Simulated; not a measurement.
**HgTe (P3_121): relaxation of the ions in Python**

Where do the atoms of HgTe (P3_121) settle in the given cell? Aim: a relaxation of the ions, for HgTe (P3_121), run from a script.

Computed with the Python package of the program. Level of theory: DFT r2SCAN, plane waves, PAW.

## (1) The structure

Symmetry: P3_121, No. 152, trigonal system. The conventional cell has a = 4.655 Å, b = 4.655 Å, c = 10.423 Å, α = 90.00°, β = 90.00°, γ = 120.00°. Around Hg (site symmetry 2) lie 2 Te at 2.72 Å. Te (site symmetry 2) has 2 Hg at 2.72 Å as nearest neighbours.

No structure file is read: the coordinates are typed or built in the script.

## (2) The script

File hgte_relax.py:

```python
# -*- coding: utf-8 -*-
"""Relax the ions of HgTe at fixed cell."""

from pathlib import Path

import dft as az
from ase import Atoms
from ase.neighborlist import neighbor_list
import matplotlib.pyplot as plt
import numpy as np

lattice = az.Lattice.of(
    (4.655438, 0.0, 0.0),
    (-2.327719, 4.031727, 0.0),
    (0.0, 0.0, 10.423189),
)
sites = [
    ("Hg", (0.316142, 0.316142, 0.0)),
    ("Hg", (0.0, 0.683858, 2 / 3)),
    ("Hg", (0.683858, 0.0, 1 / 3)),
    ("Te", (0.485571, 0.485571, 0.5)),
    ("Te", (0.0, 0.514429, 1 / 6)),
    ("Te", (0.514429, 0.0, 5 / 6)),
]
cell = az.Crystal(lattice=lattice)
for symbol, position in sites:
    cell = cell.atom(symbol, position)

job = (
    cell.calculation()
    .kpoints(spacing=0.72)
    .functional(az.Functional.R2SCAN)
    .eigensolver("auto")
    .occupations("fixed")
    .mixing("anderson", preconditioner="kerker_dos")
    .scf(extra_bands=4)
    .relax(max_steps=40, max_displacement=0.1)
    .density()
    .potential()
    .electron_localization_function()
    .output_files(volumetric_format="npy")
)
steps = []


def collect(event):
    if event["event"] == "relax_step":
        steps.append(event["data"])


done = job.session().plan().execute(on_event=collect)
rep = done.report
for s in steps:
    flag = "" if s["accepted"] else "  (rejected)"
    print("step %2d  E = %.5f eV  largest force component = %.4f eV/A%s" % (s["step"], s["lagrangian_ev"], s["allowed_force_max_ev_ang"], flag))

first, last = steps[0], steps[-1]
symbols = [site.symbol for site in done.lattice.sites]
print(f"energy gained {first['lagrangian_ev'] - last['lagrangian_ev']:.4f} eV in {len(steps) - 1} steps")

final = Atoms(symbols, positions=last["positions_ang"], cell=done.lattice.cell_ang, pbc=True)
i, j, d = neighbor_list("ijd", final, 4.5)
print("neighbours within 1.1 times the shortest distance of each atom (A)")
for atom in range(len(final)):
    near = [m for m in np.argsort(d) if i[m] == atom]
    shell = [m for m in near if d[m] < 1.1 * d[near[0]]]
    print(f"{symbols[atom]}{atom} ({len(shell)}):", ", ".join(f"{symbols[j[m]]} {d[m]:.3f}" for m in shell))

moved = np.linalg.norm(np.array(last["positions_ang"]) - np.array(first["positions_ang"]), axis=1)
print("displacement by atom (A):", " ".join(f"{s}:{d:.3f}" for s, d in zip(symbols, moved)))

print("%-22s %14.5f eV" % ("F = E - TS", rep["free_energy_ev"]))
print("%-22s %14.5f eV" % ("E", rep["internal_energy_ev"]))
print("%-22s %14.5f eV" % ("Harris-Foulkes", rep["harris_foulkes_ev"]))
print("%-22s %14.5f eV" % ("Fermi level", rep["fermi_energy_ev"]))

folder = Path(done.write_results("fields"))
print("densities in e/A^3, potentials in eV, ELF without unit")
for name in sorted(p.name for p in folder.glob("*.npy")):
    field = np.load(folder / name)
    print(f"{name:16s} {str(field.shape):16s} min {field.min():10.4f}  mean {field.mean():10.4f}  max {field.max():10.4f}")

field = sum(channel.density_e_per_ang3 for channel in done.density().channels[:2])
fig, ax = plt.subplots(figsize=(4, 3.4))
shown = ax.imshow(np.log10(np.clip(field[:, :, 0].T, 1e-3, None)), origin="lower", extent=(0, 1, 0, 1))
fig.colorbar(shown, label="log10 density (e/A^3)")
ax.set(xlabel="fraction of grid vector 1", ylabel="fraction of grid vector 2")
fig.savefig("density_plane.png", dpi=100)
print(f"plane through the origin: {field[:, :, 0].min():.4f} to {field[:, :, 0].max():.4f} e/A^3")
```

## (3) What the engine is handed

The engine receives this input:

```yaml
crystal:
  lattice:
    - [4.655438, 0.0, 0.0]
    - [-2.327719, 4.031727, 0.0]
    - [0.0, 0.0, 10.423189]
  atoms:
    - { symbol: Hg, position: [0.316142, 0.316142, 0.0] }
    - { symbol: Hg, position: [0.0, 0.683858, 0.6666666666666666] }
    - { symbol: Hg, position: [0.683858, 0.0, 0.3333333333333333] }
    - { symbol: Te, position: [0.485571, 0.485571, 0.5] }
    - { symbol: Te, position: [0.0, 0.514429, 0.16666666666666666] }
    - { symbol: Te, position: [0.514429, 0.0, 0.8333333333333334] }
kpoints:
  mp_grid:
    kspacing: 0.72
hamiltonian:
  xc: r2scan
scf:
  n_extra_bands: 4
  mixing:
    algorithm: anderson
    preconditioner: kerker_dos
  occupations:
    method: fixed
  eigensolver:
    kind: auto
relax:
  max_steps: 40
  max_displacement: 0.1
output:
  write_density: true
  write_potential: true
  volumetric_format: npy
  elf: true
```

## (4) Launch

Run with:

```sh
> python hgte_relax.py
```

The log of the run:

```text
DeckWarning: basis.ecutwfc = 500 eV, auto-derived from the records' recommended cutoffs: set by Hg (their level for a meta-GGA)
step  1  E = -62468.69575 eV  largest force component = 0.0566 eV/A
step  2  E = -62468.69883 eV  largest force component = 0.0265 eV/A
step  3  E = -62468.69544 eV  largest force component = 0.0768 eV/A  (rejected)
step  4  E = -62468.69932 eV  largest force component = 0.0008 eV/A
energy gained 0.0036 eV in 3 steps
neighbours within 1.1 times the shortest distance of each atom (A)
Hg0 (2): Te 2.706, Te 2.706
Hg1 (2): Te 2.706, Te 2.706
Hg2 (2): Te 2.706, Te 2.706
Te3 (2): Hg 2.706, Hg 2.706
Te4 (2): Hg 2.706, Hg 2.706
Te5 (2): Hg 2.706, Hg 2.706
displacement by atom (A): Hg:0.043 Hg:0.043 Hg:0.043 Te:0.015 Te:0.015 Te:0.015
F = E - TS               -62468.69932 eV
E                        -62468.69932 eV
Harris-Foulkes           -62468.69932 eV
Fermi level                   8.69010 eV
densities in e/A^3, potentials in eV, ELF without unit
elf.npy          (36, 36, 80)     min     0.0039  mean     0.2820  max     0.7893
rho.npy          (36, 36, 80)     min     0.0133  mean     0.5520  max    17.4169
v_es.npy         (36, 36, 80)     min   -38.3906  mean     7.5598  max   106.8134
v_tot.npy        (36, 36, 80)     min   -69.2832  mean    -2.1457  max    85.3307
plane through the origin: 0.0174 to 17.3528 e/A^3
```

(Warnings from the package without file and line.)

It took 39 s on 1 thread of Intel Xeon Platinum 8488C (Sapphire Rapids), shared host; peak memory 0.99 GiB.

## (5) What the engine kept of the run

From the engine's report, whether the script printed it or not:

```tsv
item	value
SCF cycles in all	36
k-points solved	3
plane waves	4977
bands	58
valence electrons	108
free energy (eV)	-62468.69932
Fermi level (eV)	8.690
lowest empty less highest filled level on the mesh, by band count (eV)	1.129
```

## (6) Path of the relaxation

Relaxation path:

| step | energy from step 1 (eV/cell) | largest force component (eV/Å) |
| --- | --- | --- |
| 1 | 0.0000 | 0.0566 |
| 2 | -0.0031 | 0.0265 |
| 3 | 0.0003 | 0.0768 |
| 4 | -0.0036 | 0.0008 |

Step 1 is the start. Step 3 was tried and not accepted.

## (7) Real-space pictures

Density in a lattice plane of the grid's cell (edges 4.66 and 10.42 Å, at 0.000 of the third edge), which holds Hg and Te.

Ten even steps from '0' (0.02 e/Å³) to '9' (15.47 e/Å³):
```
0000000000
0000010000
0000395000
0000263000
0000000000
0000000000
0000000000
0000000000
0000000000
0000000000
0000000000
0000001210
0000005940
0000004730
0000000100
0000000000
0000000000
0000000000
0000000000
0000000000
```
Columns run along the first of these edges and rows up along the second, over one cell in 10 and 20 even steps from the bottom left corner. Atoms in the plane (fractional): Hg at (0.69, 0.33), Te at (0.51, 0.83).

ELF in the same plane.

Ten even steps from ' ' (0.01) to '@' (0.71):
```
::----++%%%%%%%%::  
  ::++##**==**%%%%..
  ::**++..  ..##@@--
  ::****--  ::##@@::
..::==####**##@@**  
------==##%%%%++..  
--==----::::..    ..
::::::..          ..
                    
      ..    ..::..  
    ....  ::------::
::      ..==****++==
--      --++##@@##++
--      ::++##%%##++
..      ..--++++==--
    ....  ..::----..
            ......  
  ....              
::----::..        ..
--==------==--..  ..
```
Columns run along the first of these edges and rows up along the second, over one cell in 10 and 20 even steps from the bottom left corner. Atoms in the plane (fractional): Hg at (0.69, 0.33), Te at (0.51, 0.83).

Both are smooth fields of the valence electrons: close to the nuclei they are not physical.

Outside the cores ELF peaks at 0.79 beside Te, off the lines to its neighbours, 1.3 Å from Te; 0.60 on the Te–Hg line, 1.2 Å from Te.

## (8) Summary of results

| quantity | value |
| --- | --- |
| free energy | -62468.6993 eV (-10411.4499 eV/atom) |
| moves of the relaxation | 2 |
| energy gained | 0.6 meV/atom |
| last largest force component | 0.0008 eV/Å |
| highest ELF outside the cores | 0.79, beside Te, off the lines to its neighbours |

In words: After 2 moves the largest shift is 0.043 Å. What to keep in mind:
- The Fermi level of a run with fixed occupations marks the highest occupied state on its mesh, not mid-gap.
- Energy and stress may still move on a finer k-point mesh.
- Only differences from the Fermi energy are physical; the zero of the scale is a convention.
- Energies along a relaxation are free energies. A last row that repeats the one before re-solves the same geometry more tightly.
- Spin-orbit coupling, which matters for elements this heavy, is left out.
- Grid values close to the nuclei reflect the PAW or pseudopotential construction, not the all-electron fields.
- This cell is a computed structure, which may not be the phase found in nature.
